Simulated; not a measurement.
# TiRe: a two-dimensional strain map, part 2 of 2

The task, for TiRe: map the energy over biaxial and axial strain.

DFT r2SCAN, scalar-relativistic, plane waves, PAW. Earlier steps stand in the parts before.

### Step 14. At p = -0.040, q = -0.080

input.yaml

```yaml
crystal:
  lattice:
    - [2.99328, 0.0, 0.0]
    - [0.0, 2.99328, 0.0]
    - [0.0, 0.0, 2.86856]
  atoms:
    - { symbol: Ti, position: [0.5, 0.5, 0.5] }
    - { symbol: Re, position: [0.0, 0.0, 0.0] }
basis:
  ecutwfc: 500
kpoints:
  mp_grid: { grid: [16, 16, 16] }
hamiltonian:
  xc: r2scan
scf:
  occupations: { method: gaussian, width: 0.15 }
output:
  forces: true
  stress: true
  eigenvalues: true
```

Launch:

```sh
$ dft run input.yaml --threads 1 --pin off --max-ram 2560MiB --backend cpu --events-out ev --progress --plain --runs-dir out
```

Output (excerpt; [...] marks lines left out):

```text
Warning: RAYON_NUM_THREADS=1 ignored (pool sized by the plan → 1); use --threads N
[...]
Pseudopotentials: kind: paw
Pseudopotential: Ti, paw, valence charge 12, recommended cutoff 500 eV (meta_gga), Ti.paw
Pseudopotential: Re, paw, valence charge 15, recommended cutoff 500 eV (meta_gga), Re.paw
Functional definition: r2SCAN
[...]
Crystal: 2 atoms, lattice volume = 25.702 Å³
[...]
  atom   2  Re    -0.00000000    -0.00000000     0.00000000
[...]
--- Stress (GPa, compression-positive) ---
       44.832795       0.000000       0.000000
        0.000000      44.832795       0.000000
        0.000000       0.000000      59.230082
  P = ⅓ Tr σ = 49.6319 GPa (496.319 kbar)
--- Band table (eV; the first three rows and the last of 405) ---
  k-point 0: bands = ["-58.1484", "-35.2935", "-19.4530", "-19.4530", "-19.3520", "-10.3954", "-10.3954", "-10.3215", "14.0647", "17.1303", "17.2409", "22.1830", "22.7891", "22.7891", "26.0080", "26.7235", "28.6749", "28.6749"]
[...]
```

Wall time 25 s (1 thread of Arm Neoverse V1, shared host); peak memory 0.53 GiB.

### Step 15. p = -0.040, q = 0.000

input.yaml, as its differences from that of step 14:

```diff
@@ -4,3 +4,3 @@
     - [0.0, 2.99328, 0.0]
-    - [0.0, 0.0, 2.86856]
+    - [0.0, 0.0, 3.118]
   atoms:
```

Launch:

```sh
$ dft run input.yaml --threads 1 --pin off --max-ram 2560MiB --backend cpu --events-out ev --progress --plain --runs-dir out
```

Output (excerpt; [...] marks lines left out):

```text
[...]
SCF converged after 7 iterations
Free energy (F): -13385.933133 eV
[...]
E sigma→0 (E₀):  -13385.925861 eV
Entropy (-TS):   -0.014544 eV (-7.272 meV/atom)
Fermi energy:    20.634410 eV
[...]
--- Forces (eV/Å), atoms counted from 1 ---
  atom   1  Ti     0.00000000     0.00000000     0.00000000
  atom   2  Re    -0.00000000    -0.00000000     0.00000000
[...]
--- Stress (GPa, compression-positive) ---
       22.060330       0.000000       0.000000
        0.000000      22.060330       0.000000
        0.000000       0.000000      12.643558
  P = ⅓ Tr σ = 18.9214 GPa (189.214 kbar)
--- Band table (eV; the first three rows and the last of 405) ---
  k-point 0: bands = ["-60.2687", "-37.5659", "-21.5520", "-21.4899", "-21.4899", "-12.6934", "-12.6458", "-12.6458", "12.2666", "15.7363", "15.8247", "20.4291", "20.4291", "20.9231", "23.7814", "24.3582", "26.0170", "26.1408"]
[...]
```

Wall time 28 s (1 thread of Arm Neoverse V1, shared host); peak memory 0.54 GiB.

### Step 16. Point p = -0.040, q = 0.080

input.yaml, as its differences from that of step 15:

```diff
@@ -4,3 +4,3 @@
     - [0.0, 2.99328, 0.0]
-    - [0.0, 0.0, 3.118]
+    - [0.0, 0.0, 3.36744]
   atoms:
```

Launch:

```sh
$ dft run input.yaml --threads 1 --pin off --max-ram 2560MiB --backend cpu --events-out ev --progress --plain --runs-dir out
```

Output (excerpt; [...] marks lines left out):

```text
[...]
SCF converged after 8 iterations
Free energy (F): -13385.902674 eV
[...]
E sigma→0 (E₀):  -13385.893866 eV
Entropy (-TS):   -0.017615 eV (-8.808 meV/atom)
Fermi energy:    18.918143 eV
[...]
--- Forces (eV/Å), atoms counted from 1 ---
  atom   1  Ti     0.00000000     0.00000000     0.00000000
  atom   2  Re    -0.00000000     0.00000000     0.00000000
[...]
--- Stress (GPa, compression-positive) ---
        6.602640       0.000000       0.000000
        0.000000       6.602640       0.000000
        0.000000       0.000000     -14.711800
  P = ⅓ Tr σ = -0.5022 GPa (-5.022 kbar)
--- Band table (eV; the first three rows and the last of 405) ---
  k-point 0: bands = ["-62.1052", "-39.5634", "-23.4033", "-23.2629", "-23.2629", "-14.7208", "-14.6202", "-14.6202", "10.7675", "14.4415", "14.6762", "18.5733", "18.5733", "19.7861", "21.2738", "22.6176", "23.6557", "23.9502"]
[...]
```

It took 34 s on 1 thread of Arm Neoverse V1, shared host; peak memory 0.56 GiB.

### Step 17. At p = 0.000, q = -0.040

input.yaml, as its differences from that of step 16:

```diff
@@ -2,5 +2,5 @@
   lattice:
-    - [2.99328, 0.0, 0.0]
-    - [0.0, 2.99328, 0.0]
-    - [0.0, 0.0, 3.36744]
+    - [3.118, 0.0, 0.0]
+    - [0.0, 3.118, 0.0]
+    - [0.0, 0.0, 2.99328]
   atoms:
```

Launch:

```sh
$ dft run input.yaml --threads 1 --pin off --max-ram 2560MiB --backend cpu --events-out ev --progress --plain --runs-dir out
```

Output (excerpt; [...] marks lines left out):

```text
Warning: RAYON_NUM_THREADS=1 ignored (pool sized by the plan → 1); use --threads N
[...]
[... 4 set-up lines as earlier in the session ...]
[...]
Crystal: 2 atoms, lattice volume = 29.100 Å³
[...]
  atom   2  Re    -0.00000000     0.00000000     0.00000000
[...]
--- Stress (GPa, compression-positive) ---
        4.239202       0.000000       0.000000
        0.000000       4.239202       0.000000
        0.000000       0.000000      12.996021
  P = ⅓ Tr σ = 7.1581 GPa (71.581 kbar)
--- Band table (eV; the first three rows and the last of 405) ---
  k-point 0: bands = ["-61.2687", "-38.6349", "-22.5164", "-22.5164", "-22.4554", "-13.7505", "-13.7505", "-13.7024", "11.4559", "15.0790", "15.1570", "19.3296", "19.8284", "19.8284", "22.7083", "23.2820", "24.8408", "24.8408"]
[...]
```

Wall time 32 s (1 thread of Arm Neoverse V1, shared host); peak memory 0.55 GiB.

### Step 18. At p = 0.000, q = 0.040

input.yaml, as its differences from that of step 17:

```diff
@@ -4,3 +4,3 @@
     - [0.0, 3.118, 0.0]
-    - [0.0, 0.0, 2.99328]
+    - [0.0, 0.0, 3.24272]
   atoms:
```

Launch:

```sh
$ dft run input.yaml --threads 1 --pin off --max-ram 2560MiB --backend cpu --events-out ev --progress --plain --runs-dir out
```

Output (excerpt; [...] marks lines left out):

```text
[...]
SCF converged after 8 iterations
Free energy (F): -13385.986375 eV
[...]
E sigma→0 (E₀):  -13385.977011 eV
Entropy (-TS):   -0.018728 eV (-9.364 meV/atom)
Fermi energy:    17.863757 eV
[...]
--- Forces (eV/Å), atoms counted from 1 ---
  atom   1  Ti     0.00000000    -0.00000000    -0.00000000
  atom   2  Re    -0.00000000     0.00000000     0.00000000
[...]
--- Stress (GPa, compression-positive) ---
       -9.197398      -0.000000       0.000000
       -0.000000      -9.197398      -0.000000
        0.000000      -0.000000     -15.389218
  P = ⅓ Tr σ = -11.2613 GPa (-112.613 kbar)
--- Band table (eV; the first three rows and the last of 405) ---
  k-point 0: bands = ["-63.1173", "-40.6369", "-24.3458", "-24.3088", "-24.3088", "-15.7592", "-15.7289", "-15.7289", "9.9882", "13.8478", "13.9145", "17.7908", "17.7908", "18.1990", "20.7597", "21.2229", "22.5500", "22.6479"]
[...]
```

Run time: 27 s. Hardware: 1 thread of Arm Neoverse V1, shared host; peak memory 0.56 GiB.

### Step 19. p = 0.040, q = -0.080

input.yaml, as its differences from that of step 18:

```diff
@@ -2,5 +2,5 @@
   lattice:
-    - [3.118, 0.0, 0.0]
-    - [0.0, 3.118, 0.0]
-    - [0.0, 0.0, 3.24272]
+    - [3.24272, 0.0, 0.0]
+    - [0.0, 3.24272, 0.0]
+    - [0.0, 0.0, 2.86856]
   atoms:
@@ -20 +20,5 @@
   eigenvalues: true
+  write_density: true
+  write_potential: true
+  elf: true
+  volumetric_format: npy
```

Launch:

```sh
$ dft run input.yaml --threads 1 --pin off --max-ram 2560MiB --backend cpu --events-out ev --progress --plain --runs-dir out
```

Output (excerpt; [...] marks lines left out):

```text
[...]
SCF converged after 8 iterations
Free energy (F): -13385.878808 eV
[...]
E sigma→0 (E₀):  -13385.870009 eV
Entropy (-TS):   -0.017599 eV (-8.799 meV/atom)
Fermi energy:    19.010845 eV
[...]
--- Forces (eV/Å), atoms counted from 1 ---
  atom   1  Ti     0.00000000    -0.00000000     0.00000000
  atom   2  Re    -0.00000000     0.00000000     0.00000000
[...]
--- Stress (GPa, compression-positive) ---
       -7.751071       0.000000       0.000000
        0.000000      -7.751071       0.000000
        0.000000       0.000000      16.343926
  P = ⅓ Tr σ = 0.2806 GPa (2.806 kbar)
--- Band table (eV; the first three rows and the last of 405) ---
  k-point 0: bands = ["-62.1390", "-39.5736", "-23.4021", "-23.4021", "-23.2021", "-14.7065", "-14.7065", "-14.5625", "10.7729", "14.4440", "14.6281", "17.9680", "19.4856", "19.4856", "21.1038", "22.7763", "23.7605", "23.7605"]
[...]
```

Run time: 39 s. Hardware: 1 thread of Arm Neoverse V1, shared host; peak memory 0.55 GiB.

Density in a lattice plane of the grid's cell (edges 3.24 and 2.87 Å, at 0.000 of the third edge), which holds Re.

Ten even steps from '0' (0.19 e/Å³) to '9' (6.86 e/Å³):
```
999863100000000000136899
998753100000000000135789
776532100000000000123567
444321000000000000012344
221110000000000000001112
000000000000000000000000
000000000000000000000000
000000000000000000000000
000000000000000000000000
000000000000000000000000
000000000000000000000000
000000000000000000000000
221110000000000000001112
444321000000000000012344
776532100000000000123567
998753100000000000135789
999863100000000000136899
999864200000000000246899
```
Columns run along the first of these edges and rows up along the second, over one cell in 24 and 18 even steps from the bottom left corner. Atoms in the plane (fractional): Re at (0.00, 0.00).

ELF in the same plane.

Ten even steps from '0' (0.18) to '9' (0.71):
```
357996300135553100369975
789986300135553100368998
999974201245654210247999
887653112345554321135678
444321123345554332112344
111112234444444443221111
111223444443334444432211
223345555433233455554332
334455655432223455655443
223345555433233455554332
111223444443334444432211
111112234444444443221111
444321123345554332112344
887653112345554321135678
999974201245654210247999
789986300135553100368998
357996300135553100369975
036996300025552000369963
```
Columns run along the first of these edges and rows up along the second, over one cell in 24 and 18 even steps from the bottom left corner. Atoms in the plane (fractional): Re at (0.00, 0.00).

Both are smooth fields of the valence electrons: close to the nuclei they are not physical.

Maxima of ELF outside the ion cores: 0.54 between the atoms, 1.6 Å from Re.

### Step 20. p = 0.040, q = 0.000

input.yaml, as its differences from that of step 19:

```diff
@@ -4,3 +4,3 @@
     - [0.0, 3.24272, 0.0]
-    - [0.0, 0.0, 2.86856]
+    - [0.0, 0.0, 3.118]
   atoms:
@@ -20,5 +20 @@
   eigenvalues: true
-  write_density: true
-  write_potential: true
-  elf: true
-  volumetric_format: npy
```

Launch:

```sh
$ dft run input.yaml --threads 1 --pin off --max-ram 2560MiB --backend cpu --events-out ev --progress --plain --runs-dir out
```

Output (excerpt; [...] marks lines left out):

```text
Warning: RAYON_NUM_THREADS=1 ignored (pool sized by the plan → 1); use --threads N
[...]
[... 4 set-up lines as earlier in the session ...]
[...]
Crystal: 2 atoms, lattice volume = 32.786 Å³
[...]
  atom   2  Re     0.00000000     0.00000000     0.00000000
[...]
--- Stress (GPa, compression-positive) ---
      -19.910266       0.000000       0.000000
        0.000000     -19.910266       0.000000
        0.000000       0.000000     -14.609855
  P = ⅓ Tr σ = -18.1435 GPa (-181.435 kbar)
--- Band table (eV; the first three rows and the last of 405) ---
  k-point 0: bands = ["-63.9911", "-41.5778", "-25.1951", "-25.1951", "-25.1600", "-16.6886", "-16.6886", "-16.6589", "9.3220", "13.2693", "13.3226", "16.8387", "17.2512", "17.2512", "19.8204", "20.2830", "21.5297", "21.5297"]
[...]
```

It took 38 s on 1 thread of Arm Neoverse V1, shared host; peak memory 0.57 GiB.

### Step 21. At p = 0.040, q = 0.080

input.yaml, as its differences from that of step 20:

```diff
@@ -4,3 +4,3 @@
     - [0.0, 3.24272, 0.0]
-    - [0.0, 0.0, 3.118]
+    - [0.0, 0.0, 3.36744]
   atoms:
```

Launch:

```sh
$ dft run input.yaml --threads 1 --pin off --max-ram 2560MiB --backend cpu --events-out ev --progress --plain --runs-dir out
```

Output (excerpt; [...] marks lines left out):

```text
Warning: RAYON_NUM_THREADS=1 ignored (pool sized by the plan → 1); use --threads N
[...]
[... 4 set-up lines as earlier in the session ...]
[...]
Crystal: 2 atoms, lattice volume = 35.409 Å³
[...]
  atom   2  Re    -0.00000000     0.00000000     0.00000000
[...]
--- Stress (GPa, compression-positive) ---
      -27.159526      -0.000000       0.000000
       -0.000000     -27.159526      -0.000000
        0.000000      -0.000000     -31.297431
  P = ⅓ Tr σ = -28.5388 GPa (-285.388 kbar)
--- Band table (eV; the first three rows and the last of 405) ---
  k-point 0: bands = ["-65.5988", "-43.3341", "-26.7877", "-26.7672", "-26.7672", "-18.4447", "-18.4253", "-18.4253", "8.1099", "12.1791", "12.2283", "15.4873", "15.4873", "15.8261", "18.1151", "18.4884", "19.5511", "19.6287"]
[...]
```

It took 42 s on 1 thread of Arm Neoverse V1, shared host; peak memory 0.58 GiB.

### Step 22. Point p = 0.080, q = -0.040

input.yaml, as its differences from that of step 21:

```diff
@@ -2,5 +2,5 @@
   lattice:
-    - [3.24272, 0.0, 0.0]
-    - [0.0, 3.24272, 0.0]
-    - [0.0, 0.0, 3.36744]
+    - [3.36744, 0.0, 0.0]
+    - [0.0, 3.36744, 0.0]
+    - [0.0, 0.0, 2.99328]
   atoms:
```

Launch:

```sh
$ dft run input.yaml --threads 1 --pin off --max-ram 2560MiB --backend cpu --events-out ev --progress --plain --runs-dir out
```

Output (excerpt; [...] marks lines left out):

```text
[...]
SCF converged after 8 iterations
Free energy (F): -13385.608498 eV
[...]
E sigma→0 (E₀):  -13385.597776 eV
Entropy (-TS):   -0.021444 eV (-10.722 meV/atom)
Fermi energy:    16.481203 eV
[...]
--- Forces (eV/Å), atoms counted from 1 ---
  atom   1  Ti     0.00000000     0.00000000     0.00000000
  atom   2  Re    -0.00000000    -0.00000000     0.00000000
[...]
--- Stress (GPa, compression-positive) ---
      -27.082188       0.000000       0.000000
        0.000000     -27.082188       0.000000
        0.000000       0.000000     -11.571540
  P = ⅓ Tr σ = -21.9120 GPa (-219.120 kbar)
--- Band table (eV; the first three rows and the last of 405) ---
  k-point 0: bands = ["-64.7607", "-42.4059", "-25.9737", "-25.9737", "-25.8426", "-17.5254", "-17.5254", "-17.4330", "8.7561", "12.7125", "12.8298", "15.6677", "16.9210", "16.9210", "18.4535", "19.8017", "20.5890", "20.5890"]
[...]
```

Wall time 41 s (1 thread of Arm Neoverse V1, shared host); peak memory 0.58 GiB.

### Step 23. At p = 0.080, q = 0.040

input.yaml, as its differences from that of step 22:

```diff
@@ -4,3 +4,3 @@
     - [0.0, 3.36744, 0.0]
-    - [0.0, 0.0, 2.99328]
+    - [0.0, 0.0, 3.24272]
   atoms:
@@ -20 +20,5 @@
   eigenvalues: true
+  write_density: true
+  write_potential: true
+  elf: true
+  volumetric_format: npy
```

Launch:

```sh
$ dft run input.yaml --threads 1 --pin off --max-ram 2560MiB --backend cpu --events-out ev --progress --plain --runs-dir out
```

Output (excerpt; [...] marks lines left out):

```text
Warning: RAYON_NUM_THREADS=1 ignored (pool sized by the plan → 1); use --threads N
[...]
[... 4 set-up lines as earlier in the session ...]
[...]
Crystal: 2 atoms, lattice volume = 36.771 Å³
[...]
  atom   2  Re    -0.00000000     0.00000000     0.00000000
[...]
--- Stress (GPa, compression-positive) ---
      -33.328561       0.000000       0.000000
        0.000000     -33.328561       0.000000
        0.000000       0.000000     -30.090787
  P = ⅓ Tr σ = -32.2493 GPa (-322.493 kbar)
--- Band table (eV; the first three rows and the last of 405) ---
  k-point 0: bands = ["-66.3565", "-44.1584", "-27.5299", "-27.5299", "-27.5117", "-19.2595", "-19.2595", "-19.2415", "7.5569", "11.6696", "11.7041", "14.6623", "15.0048", "15.0048", "17.2936", "17.6685", "18.6658", "18.6658"]
[...]
```

Run time: 45 s. Hardware: 1 thread of Arm Neoverse V1, shared host; peak memory 0.59 GiB.

Density in a lattice plane of the grid's cell (edges 3.37 and 3.24 Å, at 0.000 of the third edge), which holds Re.

Ten even steps from ' ' (0.14 e/Å³) to '@' (6.83 e/Å³):
```
@@@@@@%%++--..                      ..--++%%@@@@
@@@@%%##==::..                      ..::==##%%@@
####**==--..                          ..--==**##
====--::....                          ....::--==
::::....                                  ....::
                                                
                                                
                                                
                                                
                                                
                                                
                                                
                                                
                                                
::::....                                  ....::
====--::....                          ....::--==
####**==--..                          ..--==**##
@@@@%%##==::..                      ..::==##%%@@
@@@@@@%%++--..                      ..--++%%@@@@
@@@@@@%%**--..                      ..--**%%@@@@
```
Columns run along the first of these edges and rows up along the second, over one cell in 24 and 20 even steps from the bottom left corner. Atoms in the plane (fractional): Re at (0.00, 0.00).

ELF in the same plane.

Values, 12 rows by 12 columns:
```
0.52 0.66 0.66 0.34 0.20 0.35 0.47 0.35 0.20 0.34 0.66 0.66
0.68 0.68 0.54 0.29 0.26 0.41 0.49 0.41 0.26 0.29 0.54 0.68
0.41 0.38 0.31 0.28 0.35 0.44 0.48 0.44 0.35 0.28 0.31 0.38
0.19 0.21 0.27 0.35 0.41 0.43 0.42 0.43 0.41 0.35 0.27 0.21
0.30 0.34 0.40 0.45 0.43 0.37 0.33 0.37 0.43 0.45 0.40 0.34
0.43 0.45 0.49 0.49 0.43 0.34 0.30 0.34 0.43 0.49 0.49 0.45
0.30 0.34 0.40 0.45 0.43 0.37 0.33 0.37 0.43 0.45 0.40 0.34
0.19 0.21 0.27 0.35 0.41 0.43 0.42 0.43 0.41 0.35 0.27 0.21
0.41 0.38 0.31 0.28 0.35 0.44 0.48 0.44 0.35 0.28 0.31 0.38
0.68 0.68 0.54 0.29 0.26 0.41 0.49 0.41 0.26 0.29 0.54 0.68
0.52 0.66 0.66 0.34 0.20 0.35 0.47 0.35 0.20 0.34 0.66 0.66
0.22 0.53 0.67 0.35 0.17 0.32 0.46 0.32 0.17 0.35 0.67 0.53
```
Columns run along the first of these edges and rows up along the second, over one cell in 12 and 12 even steps from the bottom left corner. Atoms in the plane (fractional): Re at (0.00, 0.00).

Both are smooth fields of the valence electrons: close to the nuclei they are not physical.

The highest ELF values outside the cores: 0.51 between the atoms, 1.7 Å from Re.

### Step 24. All points together

Energy above the undisturbed cell in meV/atom; points alike by symmetry are filled in, and a dash was not computed:

```csv
p \ q,-0.080,-0.040,0.000,0.040,0.080
-0.080,731.1,492.9,343.4,262.7,235.5
-0.040,297.3,–,62.8,–,78.0
0.000,105.1,16.8,0.0,36.2,113.1
0.040,90.0,–,94.3,–,288.6
0.080,203.2,225.1,301.0,417.6,562.6
```

Pressure in GPa:

| p \ q | -0.080 | -0.040 | 0.000 | 0.040 | 0.080 |
| --- | --- | --- | --- | --- | --- |
| -0.080 | 91.0 | 69.0 | 51.2 | 36.7 | 24.7 |
| -0.040 | 49.6 | – | 18.9 | – | -0.5 |
| 0.000 | 20.6 | 7.2 | -3.2 | -11.3 | -17.5 |
| 0.040 | 0.3 | – | -18.1 | – | -28.5 |
| 0.080 | -13.9 | -21.9 | -27.9 | -32.2 | -35.3 |

### Step 25. Outcome

This closing draws on all 2 parts.

| quantity | value |
| --- | --- |
| highest point | 731.1 meV/atom at (p, q) = (-0.080, -0.080) |
| lowest point away from the origin | 16.8 meV/atom at (0.000, -0.040) |

No computed point lies below the origin. At |p| = |q| = 0.080, points where p and q have the same sign cost 646.9 meV/atom on average, those of opposite sign 219.3: stretching in the plane is cheaper with a contraction along z. The runs treat Re without spin-orbit coupling.
